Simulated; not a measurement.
# Fac-Cr(maa)3 (C15H21CrO9) (quartet): single points with varied inputs, part 2 of 2

Gaussian basis; the settings change from run to run. The steps go on from the part before.

## 5. wB97M-V/def2-SVP

This run has multiplicity 6, density fitting with def2-universal-jkfit.

Input file in.yaml:

```yaml
crystal:
  periodic: [false, false, false]
  atoms:
    - {symbol: Cr, position_ang: [-0.193423, -0.197564, 0.198838]}
    - {symbol: O, position_ang: [-0.248831, -0.130627, 2.134150]}
    - {symbol: C, position_ang: [0.749894, -0.136227, 2.950482]}
    - {symbol: C, position_ang: [0.364204, -0.129670, 4.411010]}
    - {symbol: C, position_ang: [2.101760, -0.150118, 2.583108]}
    - {symbol: C, position_ang: [2.527198, -0.157980, 1.228378]}
    - {symbol: O, position_ang: [3.865978, -0.166774, 1.051270]}
    - {symbol: C, position_ang: [4.326610, -0.183668, -0.301466]}
    - {symbol: O, position_ang: [1.793762, -0.155533, 0.195050]}
    - {symbol: H, position_ang: [-0.274779, 0.753099, 4.618701]}
    - {symbol: H, position_ang: [-0.252647, -1.025778, 4.629057]}
    - {symbol: H, position_ang: [1.241126, -0.116050, 5.083920]}
    - {symbol: H, position_ang: [2.881030, -0.155955, 3.354566]}
    - {symbol: H, position_ang: [5.430026, -0.209811, -0.244807]}
    - {symbol: H, position_ang: [3.992628, 0.720796, -0.850522]}
    - {symbol: H, position_ang: [3.947967, -1.074366, -0.843605]}
    - {symbol: O, position_ang: [-2.128773, -0.251389, 0.127384]}
    - {symbol: C, position_ang: [-2.944054, 0.748203, 0.127899]}
    - {symbol: C, position_ang: [-4.404988, 0.364040, 0.118043]}
    - {symbol: C, position_ang: [-2.575389, 2.099780, 0.140277]}
    - {symbol: C, position_ang: [-1.220300, 2.523970, 0.154174]}
    - {symbol: O, position_ang: [-1.041859, 3.862572, 0.160963]}
    - {symbol: C, position_ang: [0.311337, 4.321702, 0.183216]}
    - {symbol: O, position_ang: [-0.187689, 1.789556, 0.158817]}
    - {symbol: H, position_ang: [-4.609200, -0.283535, -0.759194]}
    - {symbol: H, position_ang: [-4.627959, -0.243552, 1.019310]}
    - {symbol: H, position_ang: [-5.076807, 1.241544, 0.092929]}
    - {symbol: H, position_ang: [-3.346135, 2.879780, 0.141138]}
    - {symbol: H, position_ang: [0.255999, 5.425467, 0.190914]}
    - {symbol: H, position_ang: [0.868838, 3.971786, -0.709864]}
    - {symbol: H, position_ang: [0.844081, 3.957350, 1.085593]}
    - {symbol: O, position_ang: [-0.124597, -2.133037, 0.249495]}
    - {symbol: C, position_ang: [-0.137755, -2.946838, -0.751237]}
    - {symbol: C, position_ang: [-0.132001, -4.408370, -0.369313]}
    - {symbol: C, position_ang: [-0.158051, -2.576088, -2.102133]}
    - {symbol: C, position_ang: [-0.161937, -1.220319, -2.524304]}
    - {symbol: O, position_ang: [-0.175542, -1.039788, -3.862575]}
    - {symbol: C, position_ang: [-0.188442, 0.314247, -4.319575]}
    - {symbol: O, position_ang: [-0.151275, -0.188823, -1.788348]}
    - {symbol: H, position_ang: [0.758305, -4.621185, 0.257497]}
    - {symbol: H, position_ang: [-1.020745, -4.624486, 0.258686]}
    - {symbol: H, position_ang: [-0.132040, -5.079049, -1.248048]}
    - {symbol: H, position_ang: [-0.170505, -3.345628, -2.883222]}
    - {symbol: H, position_ang: [-0.214734, 0.260630, -5.423137]}
    - {symbol: H, position_ang: [0.717462, 0.859829, -3.983930]}
    - {symbol: H, position_ang: [-1.077725, 0.857849, -3.939583]}
basis:
  gaussian: {orbitals: def2-SVP, fitting: {mean_field: def2-universal-jkfit}}
magnetization: {spin_polarized: true, initial_magnetization: 5}
hamiltonian: {xc: {name: wB97M-V}}
scf: {omitted_lower_state_checks: [starts]}
output: {forces: true}
```

Run with:

```
$ dft run in.yaml --threads 2 --pin off --events-out ev --progress --plain --max-ram 32768MiB --backend cuda --devices 0, --max-vram 18GiB
```

Output:

```text
Functional definition: wB97M-V
  name "wB97M-V"
  cite "Mardirossian & Head-Gordon, J. Chem. Phys. 144, 214110 (2016) doi:10.1063/1.4952647"
  cite "Becke, J. Chem. Phys. 107, 8554 (1997) doi:10.1063/1.475007"
  cite "Vydrov & Van Voorhis, J. Chem. Phys. 133, 244103 (2010) doi:10.1063/1.3521275"
  # Of w^i u^j: cxij and so on, Table III.
  parameter omega = 0.3/bohr
  parameter cx = 0.15
  parameter cx01 = 1.007
  parameter cx10 = 0.259
  parameter css00 = 0.443
  parameter css04 = -1.437
  parameter css10 = -4.535
  parameter css20 = -3.390
  parameter css43 = 4.278
  parameter cos00 = 1.000
  parameter cos10 = 1.358
  parameter cos20 = 2.924
  parameter cos21 = -8.812
  parameter cos60 = -1.390
  parameter cos61 = 9.142
  parameter b = 6.0
  parameter c = 0.01
  gx(w, u) = 1 - cx + cx01*u + cx10*w
  gss(w, u) = css00 + css04*u^4 + css10*w + css20*w^2 + css43*w^4*u^3
  gos(w, u) = cos00 + cos10*w + (cos20 + cos21*u)*w^2 + (cos60 + cos61*u)*w^6
  exchange = spin_sum(e_x_unif_sr(omega)*gx(b97_w, b97_u_x)) + cx*exact_x_sr(omega) + exact_x_lr(omega)
  correlation = spin_sum(e_c_pw_mod_same_spin*gss(b97_w, b97_u_same))
      + integral(e_c_pw_mod_opposite_spin*gos(b97_w_opposite, b97_u_opposite)) + vv10(b, c)
these checks for a lower state are left out or cut short: starts
2460 factors; integrals over basis functions are off by at most 2.4e-1 eV
2460 factors; integrals over basis functions are off by at most 3.3e-7 eV
mean field evaluation 1: about -62676.3866 eV, gradient 7.4e1 eV
mean field evaluation 2: about -62598.3833 eV, gradient 1.5e2 eV
mean field evaluation 4: about -62699.5522 eV, gradient 8.5e0 eV
mean field evaluation 8: about -62700.1128 eV, gradient 3.2e-1 eV
mean field evaluation 16: about -62700.3851 eV, gradient 2.6e0 eV
mean field -62701.34314774 eV, -2304.2318601827 hartree, gradient 1.9e-5 eV, S^2 8.771634; 0 other end points of the search recorded, 0 dependent functions left out
the calculation of the forces begins
reference -62701.34325401 eV, -2304.2318640879 hartree; 106, 101 occupied and 366, 371 virtual orbitals, 2460 factors
Total energy: -62701.34325401 eV, -2304.2318640879 hartree
Atom 0 at    -0.193423    -0.197564     0.198838 Å, force    -0.115485     0.337311     0.020589 eV/Å
Atom 1 at    -0.248831    -0.130627     2.134150 Å, force     0.705274     0.015029     0.441436 eV/Å
Atom 2 at     0.749894    -0.136227     2.950482 Å, force    -0.253436    -0.023349    -0.463188 eV/Å
Atom 3 at     0.364204    -0.129670     4.411010 Å, force    -0.054358     0.002867     0.172571 eV/Å
Atom 4 at     2.101760    -0.150118     2.583108 Å, force    -0.149773     0.018722     0.103736 eV/Å
Atom 5 at     2.527198    -0.157980     1.228378 Å, force     0.110360    -0.025310    -0.496948 eV/Å
Atom 6 at     3.865978    -0.166774     1.051270 Å, force    -0.731516     0.002887    -0.215954 eV/Å
Atom 7 at     4.326610    -0.183668    -0.301466 Å, force     0.009706     0.007462    -0.100837 eV/Å
Atom 8 at     1.793762    -0.155533     0.195050 Å, force     0.479876    -0.024893     0.774581 eV/Å
Atom 9 at    -0.274779     0.753099     4.618701 Å, force     0.194793    -0.239877    -0.105003 eV/Å
Atom 10 at    -0.252647    -1.025778     4.629057 Å, force     0.191809     0.245510    -0.110443 eV/Å
Atom 11 at     1.241126    -0.116050     5.083920 Å, force    -0.232026    -0.002431    -0.199555 eV/Å
Atom 12 at     2.881030    -0.155955     3.354566 Å, force    -0.216253     0.000689    -0.228253 eV/Å
Atom 13 at     5.430026    -0.209811    -0.244807 Å, force    -0.336514     0.004539    -0.011887 eV/Å
Atom 14 at     3.992628     0.720796    -0.850522 Å, force     0.097755    -0.267400     0.199830 eV/Å
Atom 15 at     3.947967    -1.074366    -0.843605 Å, force     0.117151     0.259216     0.199656 eV/Å
Atom 16 at    -2.128773    -0.251389     0.127384 Å, force    -0.398976     0.647277    -0.013369 eV/Å
Atom 17 at    -2.944054     0.748203     0.127899 Å, force     0.467710    -0.205791     0.016228 eV/Å
Atom 18 at    -4.404988     0.364040     0.118043 Å, force    -0.171067    -0.056832    -0.001234 eV/Å
Atom 19 at    -2.575389     2.099780     0.140277 Å, force    -0.134186    -0.181350    -0.010981 eV/Å
Atom 20 at    -1.220300     2.523970     0.154174 Å, force     0.574436     0.102235     0.010021 eV/Å
Atom 21 at    -1.041859     3.862572     0.160963 Å, force     0.199485    -0.735165     0.000030 eV/Å
Atom 22 at     0.311337     4.321702     0.183216 Å, force     0.109918     0.011036     0.002763 eV/Å
Atom 23 at    -0.187689     1.789556     0.158817 Å, force    -0.814708     0.529774    -0.012514 eV/Å
Atom 24 at    -4.609200    -0.283535    -0.759194 Å, force     0.101336     0.198191     0.237642 eV/Å
Atom 25 at    -4.627959    -0.243552     1.019310 Å, force     0.110557     0.187878    -0.247463 eV/Å
Atom 26 at    -5.076807     1.241544     0.092929 Å, force     0.199788    -0.232784     0.004650 eV/Å
Atom 27 at    -3.346135     2.879780     0.141138 Å, force     0.226786    -0.216869     0.000483 eV/Å
Atom 28 at     0.255999     5.425467     0.190914 Å, force     0.010580    -0.336369    -0.000102 eV/Å
Atom 29 at     0.868838     3.971786    -0.709864 Å, force    -0.204102     0.103880     0.261320 eV/Å
Atom 30 at     0.844081     3.957350     1.085593 Å, force    -0.195631     0.107420    -0.264713 eV/Å
Atom 31 at    -0.124597    -2.133037     0.249495 Å, force     0.090574     0.914213     0.339808 eV/Å
Atom 32 at    -0.137755    -2.946838    -0.751237 Å, force     0.037658    -2.800905     1.667801 eV/Å
Atom 33 at    -0.132001    -4.408370    -0.369313 Å, force    -0.032108     0.231835     0.008140 eV/Å
Atom 34 at    -0.158051    -2.576088    -2.102133 Å, force    -0.023499     1.208424    -1.562469 eV/Å
Atom 35 at    -0.161937    -1.220319    -2.524304 Å, force    -0.002535     0.164282    -0.901639 eV/Å
Atom 36 at    -0.175542    -1.039788    -3.862575 Å, force    -0.033249     0.245876    -0.462818 eV/Å
Atom 37 at    -0.188442     0.314247    -4.319575 Å, force    -0.004729    -0.168599     0.053374 eV/Å
Atom 38 at    -0.151275    -0.188823    -1.788348 Å, force     0.061873     0.211392     0.630309 eV/Å
Atom 39 at     0.758305    -4.621185     0.257497 Å, force    -0.158740    -0.085459    -0.124033 eV/Å
Atom 40 at    -1.020745    -4.624486     0.258686 Å, force     0.159401    -0.096028    -0.119458 eV/Å
Atom 41 at    -0.132040    -5.079049    -1.248048 Å, force     0.001899     0.092671     0.219440 eV/Å
Atom 42 at    -0.170505    -3.345628    -2.883222 Å, force     0.001820     0.180507     0.127889 eV/Å
Atom 43 at    -0.214734     0.260630    -5.423137 Å, force     0.006464     0.018757     0.325148 eV/Å
Atom 44 at     0.717462     0.859829    -3.983930 Å, force    -0.245093    -0.175416    -0.074547 eV/Å
Atom 45 at    -1.077725     0.857849    -3.939583 Å, force     0.240974    -0.175053    -0.090036 eV/Å
Dipole moment:     0.261561     0.235463    -0.431935 e Å
Checks for a lower state left out: starts
```

Run time: 49 s. Hardware: 1 × H100 (card shared with other runs) with 2 threads of AMD EPYC 7R13, shared host; peak host memory 2.5 GiB.

Largest force 3.260 eV/Å, dipole 2.68 D, ⟨S²⟩ 8.772.

## 6. The runs in one table

```tsv
level	charge	multiplicity	geometry	functions	energy (eV)	time
wB97M-V/def2-TZVP	0	4	scaled	915	-62686.602	2.1 min
B3LYP5/def2-mTZVPP	0	4	shaken	639	-62684.110	63 s
wPBEh/def2-mTZVPP	0	4	scaled	639	-62709.573	36 s
wB97M-V/def2-SVP	0	6	relaxed	472	-62701.343	49 s
```

## 7. Results

What follows sums up all 2 parts.

```
quantity                       value
    runs                           4
quickest     wPBEh/def2-mTZVPP, 36 s
 slowest  wB97M-V/def2-TZVP, 2.1 min
```

In words: The runs differ in state or geometry as well as level, so their energies can't be set against each other. Run time spans a factor of 4, from wPBEh/def2-mTZVPP to wB97M-V/def2-TZVP. The jobs differ in tasks and options as well as level.
